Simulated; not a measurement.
# S on Ag (Silver) (100), part 2 of 4

This session takes Ag (Silver) and sets out to prepare the clean (100) slab, then find where and how strongly S adsorbs.

DFT PBE, scalar-relativistic, plane waves, PAW. Earlier steps stand in the parts before.

### Step 4. S at the top (Ag) site

Input file input.yaml:

```yaml
crystal:
  lattice:
    - [5.8649961997, 0.0, 0.0]
    - [0.0, 5.8649961997, 0.0]
    - [0.0, 0.0, 25.2207678767]
  atoms:
    - { symbol: Ag, position: [0.25, 0.25, 0.3370238385] }
    - { symbol: Ag, position: [0.25, 0.75, 0.3370238385] }
    - { symbol: Ag, position: [0.75, 0.25, 0.3370238385] }
    - { symbol: Ag, position: [0.75, 0.75, 0.3370238385] }
    - { symbol: Ag, position: [0.5, 0.5, 0.4192413706] }
    - { symbol: Ag, position: [0.5, 0.0, 0.4192413706] }
    - { symbol: Ag, position: [0.0, 0.5, 0.4192413706] }
    - { symbol: Ag, position: [0.0, 0.0, 0.4192413706] }
    - { symbol: Ag, position: [0.75, 0.75, 0.5016821202] }
    - { symbol: Ag, position: [0.75, 0.25, 0.5016821202] }
    - { symbol: Ag, position: [0.25, 0.75, 0.5016821202] }
    - { symbol: Ag, position: [0.25, 0.25, 0.5016821202] }
    - { symbol: Ag, position: [0.0, 0.0, 0.5822754277] }
    - { symbol: Ag, position: [0.0, 0.5, 0.5822754277] }
    - { symbol: Ag, position: [0.5, 0.0, 0.5822754277] }
    - { symbol: Ag, position: [0.5, 0.5, 0.5822754277] }
    - { symbol: S, position: [0.0, 0.0, 0.6814000861] }
basis:
  ecutwfc: 420
kpoints:
  mp_grid: { grid: [5, 5, 1] }
hamiltonian:
  xc: pbe
scf:
  occupations: { method: gaussian, width: 0.1 }
output:
  forces: true
  eigenvalues: true
  write_density: true
  write_potential: true
  elf: true
  volumetric_format: npy
relax:
  adjacent_minimum: "off"
  f_tol: 0.03
  max_steps: 70
  constraints: [{ sites: [0, 1, 2, 3, 4, 5, 6, 7] }]
efield:
  axis: 3
  dipole_correction: true
```

Run with:

```sh
dft run input.yaml --threads 4 --pin off --max-ram 10240MiB --backend cpu --events-out ev --progress --plain --runs-dir out
```

What it wrote:

```text
Warning: RAYON_NUM_THREADS=4 ignored (pool sized by the plan → 4); use --threads N
Engine: dft, x86_64-unknown-linux-gnu
Pseudopotentials: kind: paw
Pseudopotential: Ag, paw, valence charge 19, recommended cutoff 420 eV (normal), Ag.paw
Pseudopotential: S, paw, valence charge 6, recommended cutoff 420 eV (normal), S.paw
Functional definition: PBE
  parameter kappa = 0.804
  parameter beta = 0.06672455060314922
  exchange = pbe_x(kappa = kappa, mu = beta*pi^2/3)
  correlation = pbe_c(beta = beta)
Crystal: 17 atoms, lattice volume = 867.549 Å³
Basis set: ecut = 420 eV, 16937 PW (Γ), exchange–correlation on 80×80×360 points (8 copies of the dense FFT grid, shifted against one another)
Bands: 186, of which v1, the nominal top of the filled ones, is band 155 counted from 1 (154 counted from 0)
Symmetry: 8 space group operations
Space group: P4mm (ITA 99), of the structure as read, at distance tolerance 9.5e-5 Å
k-points: 6 of 25
Non-local potential: Ag, projectors of the file, l = 0: 3, l = 1: 2, l = 2: 2, l = 3: 1
Non-local potential: S, projectors of the file, l = 0: 2, l = 1: 2, l = 2: 2
PAW form: soft (Blöchl's): semilocal exchange-correlation on the pseudo side does not see the compensation charge
PAW one-centre angular grid: Ag, 590 points (default); XC on 64 Gauss nodes
PAW one-centre angular grid: S, 110 points (default); XC on 64 Gauss nodes
Initial density: superposition of atomic densities (neutral atoms: chi_scale 0, normalization atom), corrected by the library's trained network
Initial wavefunctions: pseudopotential atomic-orbital guess
Functional: x = pbe(κ = 0.804, μ = 0.2195149727645171), c = pbe(β = 0.06672455060314922)
SCF iter   1: F=—  HF=-122346.258656 eV  |F-HF|=—  |Δ(HF+E_count)|=         —  Δρ=1.48e-3  dr2=5.06e-2  ethr=1.77e-3  p=-0.382 e·Å  D=-7.97e-2 V/Å  ΔV_dip=2.01 eV  dr2_dipole=2.12e-3  V_vac-E_F(+/−)=6.16/4.15 eV  ⟨swp⟩=7.3  Hψ=4535  notcnv=0  defer=66
efield: sawtooth ramp at fractional position 0.9592 (placed from the atoms, in the widest stretch of the axis that holds none; the zero of the levels goes with the place), width 0.1000; the density the first Hamiltonian is built on has a dipole p = -0.382 e·Å; the dipole correction subtracts the counter field D = -7.97e-2 V/Å, which shifts the + side's vacuum level by +2.01 eV against the − side's; the planar-averaged density in the ramp window peaks in size at 8.3e-6 e/Å³
preconditioner: auto → LDOS  [insulator: Δε(μ)=0.164 eV  Ē_g=8.765 eV  σ=0.100 eV  W_gap=0.62  n_scr=166 (ndim 8)  ℏωp=17.0 eV  f_vac=0.595  D(μ)=6.10/eV (n_scr^D=20)  ε∞_Penn≈4.8  β→1.0]
SCF iter   2: F=—  HF=-122346.283891 eV  |F-HF|=—  |Δ(HF+E_count)|=   2.52e-2  Δρ=1.20e-3  dr2=1.49e-2  ethr=1.63e-5  p=-0.402 e·Å  D=-8.38e-2 V/Å  ΔV_dip=2.11 eV  dr2_dipole=1.38e-4  V_vac-E_F(+/−)=6.33/4.21 eV  ⟨swp⟩=3.0  Hψ=2754  notcnv=0  defer=101
SCF iter   3: F=—  HF=-122346.280647 eV  |F-HF|=—  |Δ(HF+E_count)|=   3.24e-3  Δρ=6.24e-4  dr2=3.61e-3  ethr=4.82e-6  p=-0.403 e·Å  D=-8.40e-2 V/Å  ΔV_dip=2.12 eV  dr2_dipole=4.80e-5  V_vac-E_F(+/−)=6.33/4.21 eV  ⟨swp⟩=2.3  Hψ=1854  notcnv=0  defer=101
SCF iter   4: F=—  HF=-122346.279845 eV  |F-HF|=—  |Δ(HF+E_count)|=   8.02e-4  Δρ=1.19e-4  dr2=3.11e-4  ethr=1.16e-6  p=-0.406 e·Å  D=-8.46e-2 V/Å  ΔV_dip=2.13 eV  dr2_dipole=4.10e-5  V_vac-E_F(+/−)=6.35/4.21 eV  ⟨swp⟩=2.0  Hψ=1579  notcnv=0  defer=101
SCF iter   5: F=—  HF=-122346.279850 eV  |F-HF|=—  |Δ(HF+E_count)|=   5.41e-6  Δρ=7.29e-5  dr2=8.99e-5  ethr=1.00e-7  p=-0.407 e·Å  D=-8.48e-2 V/Å  ΔV_dip=2.14 eV  dr2_dipole=9.80e-6  V_vac-E_F(+/−)=6.36/4.22 eV  ⟨swp⟩=2.0  Hψ=1525  notcnv=0  defer=101
SCF iter   6: F=-122346.279841 eV  HF=-122346.279852 eV  |F-HF|=1.08e-5  |Δ(HF+E_count)|=   1.93e-6  Δρ=3.38e-5  dr2=1.48e-5  ethr=7.26e-9  p=-0.408 e·Å  D=-8.51e-2 V/Å  ΔV_dip=2.15 eV  dr2_dipole=2.80e-7  V_vac-E_F(+/−)=6.36/4.22 eV  ⟨swp⟩=26.8  Hψ=11778  notcnv=0
SCF 1 converged in 6 iterations: F = -122346.279841 eV  dr2 = 1.48e-5
relax step   1: F+E_penalty+E_count = -122346.27984107 eV  Δ(F+E_penalty+E_count) = +0.000e0 eV  max|allowed force component| = 1.885e0 eV/Å  Δτ_max = 0.0000 Å  (6 SCF iters, dr2 threshold 2.25e-5 eV, accepted)
[... 12 lines left out ...]
relax step   2: F+E_penalty+E_count = -122346.58393374 eV  Δ(F+E_penalty+E_count) = -3.041e-1 eV  max|allowed force component| = 6.957e-1 eV/Å  Δτ_max = 0.1946 Å  (6 SCF iters, dr2 threshold 1.00e-4 eV, accepted)
[... 9 lines left out ...]
relax step   3: F+E_penalty+E_count = -122346.65225711 eV  Δ(F+E_penalty+E_count) = -6.832e-2 eV  max|allowed force component| = 2.725e-1 eV/Å  Δτ_max = 0.1997 Å  (6 SCF iters, dr2 threshold 3.02e-5 eV, accepted)
[... 8 lines left out ...]
relax step   4: F+E_penalty+E_count = -122346.66132646 eV  Δ(F+E_penalty+E_count) = -9.069e-3 eV  max|allowed force component| = 9.276e-2 eV/Å  Δτ_max = 0.0394 Å  (5 SCF iters, dr2 threshold 1.01e-5 eV, accepted)
[... 8 lines left out ...]
relax step   5: F+E_penalty+E_count = -122346.66263637 eV  Δ(F+E_penalty+E_count) = -1.310e-3 eV  max|allowed force component| = 9.181e-3 eV/Å  Δτ_max = 0.0313 Å  (5 SCF iters, dr2 threshold 9.97e-7 eV, accepted)
[... 7 lines left out ...]
relax step   6: F+E_penalty+E_count = -122346.66263652 eV  Δ(F+E_penalty+E_count) = -1.543e-7 eV  max|allowed force component| = 9.108e-3 eV/Å  Δτ_max = 0.0000 Å  (3 SCF iters, accepted)
WARN: The output density's exchange-correlation potential varies sharply where the density is thin. Do not read a vacuum level from v_tot or v_xc, or from such a field of the output density. On a cell that repeats whose density bears no net charge and no dipole along the vacuum's axis use v_es (v_loc + v_h of the components); under efield.dipole_correction with no amplitude use v_es + v_field, which holds any external_charges[].barrier, or the levels of the report's work_function block, which leave it out; under a non-zero efield.amplitude the vacuum is tilted and has no level; on a cell that repeats and bears such a dipole with no correction it is tilted too, and efield.dipole_correction with no amplitude gives each side of its ramp a level where efield: is served; in a cell that repeats whose density bears a net charge (total_charge, or a fill off its count) it is curved and has none; of a slab under crystal.periodic whose density bears no net charge use v_es, which has a level on each side, short of where the two are joined; of another it falls or rises all the way out and has none; of a slab beside external_charges read slab_vacuum_level instead, which it has where they leave it neutral. The grid or the basis barely resolves most such structure, and the values can differ between equally converged runs; as a rule a tighter scf.convergence.dr2_threshold does not remove it. Where the density itself ripples (under the LDA too) a higher basis.ecutwfc lessens it. The files hold the spikes' plane waves up to the density's cutoff. Files: v_tot_of_output_density and the like, and their columns of v_z.tsv (output.write_potential); v_xc_of_output_density and the like, and their columns of v_comp_z.tsv (output.write_potential_components). Measured: with its Gaussian average of σ = 0.25 Å subtracted twice, the exchange-correlation potential is over 0.1 eV at 110 of the grid points where the equally averaged density (valence and model cores) is under 1e-3 e/Å³, and 0.233 eV at the most among them, at an averaged density of 9.8e-4 e/Å³. The input density's (outcome.potential() and, of a run that writes arrays, v_tot and v_xc) is over 0.1 eV, so measured, at 112 points of its own thin density, 0.320 eV at the most. See output.write_potential in the manual, Limitations
SCF converged after 3 iterations
Free energy (F): -122346.662637 eV
Harris-Foulkes:  -122346.662637 eV  (|F-HF|=2.91e-11)
Internal energy: -122346.636936 eV  (E = F + TS)
E sigma→0 (E₀):  -122346.649786 eV
Entropy (-TS):   -0.025700 eV (-1.512 meV/atom)
Fermi energy:    2.213793 eV
Dipole field:    D = -0.066789 V/Å  (p = -0.320213 e·Å, saw-weighted, corrected)
Work function:   Φ+ = 5.9011 eV   Φ− = 4.2166 eV
Levels:          The Fermi level and band energies are counted from a zero that moves with the ramp; work functions are not
--- Per-component energies (eV) ---
  E_band       = -8285.497938
  E_kinetic    = 8533.193623
  E_local      = -510379.736718  (includes V_loc(G=0)·N_el)
  E_nonlocal   = 1315.692811
  E_hartree    = 251349.138993
  E_xc         = -3042.677794
  E_vxc        = -3828.369817  (∫ρ·V_xc dr)
  E_paw        = -63039.397075  (= ΣΔE_a)
  E_vpaw       = -6601.100113  (= ΣTr[D̂ρ^β])
  E_aug_tail   = 0.005143  (compensation charges beyond the density's cutoff)
  E_efield     = 0.010693  (sawtooth field / dipole correction)
  E_vefield    = -23.450508  (∫n·V_field dr)
  E_ewald      = 192917.133386
  E_smearing   = -0.025700  (= −TS)
  E_closure    = 0.000000  (closes the sum)
  Σ components = -122346.662637   (vs F -122346.662637, Δ=0.00e0)
--- Forces (eV/Å), atoms counted from 1 ---
  atom   1  Ag     0.01175154     0.01175154     0.12032707
  atom   2  Ag     0.01175154    -0.01175154     0.12032707
  atom   3  Ag    -0.01175154     0.01175154     0.12032707
  atom   4  Ag    -0.01175154    -0.01175154     0.12032707
  atom   5  Ag     0.00000000     0.00000000    -0.20645016
  atom   6  Ag     0.00000000     0.00000000    -0.12762066
  atom   7  Ag     0.00000000     0.00000000    -0.12762066
  atom   8  Ag     0.00000000     0.00000000    -0.01629294
  atom   9  Ag    -0.00137576    -0.00137576     0.00330888
  atom  10  Ag    -0.00137576     0.00137576     0.00330888
  atom  11  Ag     0.00137576    -0.00137576     0.00330888
  atom  12  Ag     0.00137576     0.00137576     0.00330888
  atom  13  Ag     0.00000000     0.00000000    -0.00910770
  atom  14  Ag     0.00000000     0.00000000    -0.00446670
  atom  15  Ag    -0.00000000     0.00000000    -0.00446670
  atom  16  Ag     0.00000000     0.00000000     0.00556273
  atom  17  S      0.00000000     0.00000000    -0.00411991
  max |Σ_I F_I| component: 3.89e-5 eV/Å
--- Band table (eV; the first three rows and the last of 6) ---
  k-point 0: bands = ["-89.7407", "-89.6449", "-89.6371", "-89.6369", "-89.6289", "-89.6112", "-89.6074", "-89.6074", "-89.6028", "-89.3868", "-89.3823", "-89.3823", "-89.3777", "-89.3587", "-89.1910", "-89.1909", "-53.3120", "-53.1827", "-53.1827", "-53.1669", "-53.1669", "-53.1558", "-53.1558", "-53.1503", "-53.1468", "-53.1445", "-53.1100", "-53.1050", "-53.1050", "-53.0936", "-53.0916", "-53.0896", "-53.0896", "-53.0844", "-53.0781", "-53.0781", "-53.0762", "-53.0762", "-53.0739", "-53.0488", "-53.0449", "-53.0449", "-53.0409", "-52.9116", "-52.9105", "-52.9067", "-52.9067", "-52.8671", "-52.8671", "-52.8601", "-52.8558", "-52.8558", "-52.8524", "-52.8420", "-52.8420", "-52.8379", "-52.8366", "-52.8243", "-52.7119", "-52.7119", "-52.6731", "-52.6731", "-52.6597", "-52.6596", "-9.1313", "-4.7365", "-3.8261", "-3.6860", "-3.6640", "-3.6604", "-3.6604", "-3.6455", "-3.6330", "-3.6229", "-3.5426", "-3.5426", "-3.4329", "-3.2155", "-3.2035", "-3.0590", "-3.0311", "-3.0118", "-3.0118", "-2.9831", "-2.8992", "-2.8333", "-2.8333", "-2.7295", "-2.5413", "-2.4888", "-2.4737", "-2.4737", "-2.4592", "-2.4489", "-2.3926", "-2.3926", "-2.3131", "-2.2848", "-2.2354", "-2.2354", "-2.2163", "-2.1988", "-2.1988", "-1.9788", "-1.9318", "-1.9318", "-1.8850", "-1.7581", "-1.7581", "-1.6841", "-1.6841", "-1.6384", "-1.6384", "-1.6178", "-1.6172", "-1.5966", "-1.5410", "-1.3506", "-1.3470", "-1.2072", "-1.1810", "-1.1810", "-1.1185", "-1.1046", "-1.0724", "-1.0631", "-1.0631", "-1.0445", "-0.9304", "-0.9304", "-0.8859", "-0.8859", "-0.8756", "-0.8722", "-0.8496", "-0.8139", "-0.8099", "-0.8021", "-0.8021", "-0.7613", "-0.7116", "-0.6581", "-0.6581", "-0.5435", "-0.5028", "-0.3465", "-0.3303", "-0.3227", "1.2147", "1.2147", "1.5474", "1.6688", "1.7898", "1.7898", "1.9043", "2.3900", "2.4238", "2.6957", "3.1199", "3.1199", "3.9674", "4.7011", "4.7011", "4.9457", "4.9957", "4.9957", "6.3988", "6.5899", "6.6119", "6.6119", "7.5325", "7.6286", "7.7402", "7.7402", "7.9363", "8.2620", "8.7313", "8.7442", "8.7552", "8.9229", "8.9229", "8.9693", "9.4224", "9.5153", "9.8185", "10.0369"]
[... 3 lines left out ...]
--- Relaxed structure (6 steps of the walk, 6 accepted, 0 SCFs on fresh bases) ---
  F+E_penalty+E_count = -122346.66263652 eV   max|allowed force component| = 9.108e-3 eV/Å
  atoms:
    - { symbol: Ag, position: [0.25, 0.25, 0.3370238384999999] }
    - { symbol: Ag, position: [0.25, 0.7499999999999999, 0.3370238384999999] }
    - { symbol: Ag, position: [0.7499999999999999, 0.25, 0.3370238384999999] }
    - { symbol: Ag, position: [0.7499999999999999, 0.7499999999999999, 0.3370238384999999] }
    - { symbol: Ag, position: [0.5, 0.5, 0.4192413705999999] }
    - { symbol: Ag, position: [0.5, 0.0, 0.4192413705999999] }
    - { symbol: Ag, position: [0.0, 0.5, 0.4192413705999999] }
    - { symbol: Ag, position: [0.0, 0.0, 0.4192413705999999] }
    - { symbol: Ag, position: [0.7473016481849708, 0.7473016481849708, 0.5011800802012676] }
    - { symbol: Ag, position: [0.7473016481849708, 0.2526983518150291, 0.5011800802012676] }
    - { symbol: Ag, position: [0.2526983518150291, 0.7473016481849708, 0.5011800802012676] }
    - { symbol: Ag, position: [0.2526983518150291, 0.2526983518150291, 0.5011800802012676] }
    - { symbol: Ag, position: [1.2314138058301825e-35, 0.0, 0.575582681216926] }
    - { symbol: Ag, position: [-1.6418850744402434e-34, 0.5, 0.5888296821211488] }
    - { symbol: Ag, position: [0.5, 0.0, 0.5888296821211488] }
    - { symbol: Ag, position: [0.5, 0.5, 0.5816847280702525] }
    - { symbol: S, position: [5.269424910781656e-34, 0.0, 0.6653398334535093] }
```

Wall time 2.1 min (4 threads of AMD EPYC 7R13 (Zen 3), shared host); peak memory 3.3 GiB.

Relaxation path:

```
step  energy from step 1 (eV/cell)  largest force component (eV/Å)
   1                        0.0000                          1.8847
   2                       -0.3041                          0.6957
   3                       -0.3724                          0.2725
   4                       -0.3815                          0.0928
   5                       -0.3828                          0.0092
   6                       -0.3828                          0.0091
```

Step 1 is the start.

From the log: work function 5.90 eV (top face), 4.22 eV (bottom face); dipole along +c -0.320 e·Å per cell.

Density in a lattice plane of the grid's cell (edges 5.86 and 25.22 Å, at 0.000 of the third edge), which holds Ag and S.

Ten even steps from ' ' (0.00 e/Å³) to '@' (15.81 e/Å³):
```
            
            
            
            
            
            
            
--    @@    
::          
            
..    ..    
++    ++    
            
            
            
            
            
            
            
            
```
Columns run along the first of these edges and rows up along the second, over one cell in 6 and 20 even steps from the bottom left corner. Atoms in the plane (fractional): Ag at (0.50, 0.42), Ag at (0.00, 0.42), Ag at (0.00, 0.58), Ag at (0.50, 0.59), S at (0.00, 0.67).

ELF in the same plane.

Ten even steps from ' ' (0.00) to '@' (0.88):
```
            
            
            
            
..          
@@%%..  ..%%
--@@  ..  @@
++::::%%::::
++::..--..::
::..........
==....==....
##::::##::::
............
............
            
            
            
            
            
            
```
Columns run along the first of these edges and rows up along the second, over one cell in 6 and 20 even steps from the bottom left corner. Atoms in the plane (fractional): Ag at (0.50, 0.42), Ag at (0.00, 0.42), Ag at (0.00, 0.58), Ag at (0.50, 0.59), S at (0.00, 0.67).

Both are smooth fields of the valence electrons: close to the nuclei they are not physical.

Outside the cores ELF peaks at 0.89 beside S, off the lines to its neighbours, 0.9 Å from S.

(Continued in part 3 of 4.)
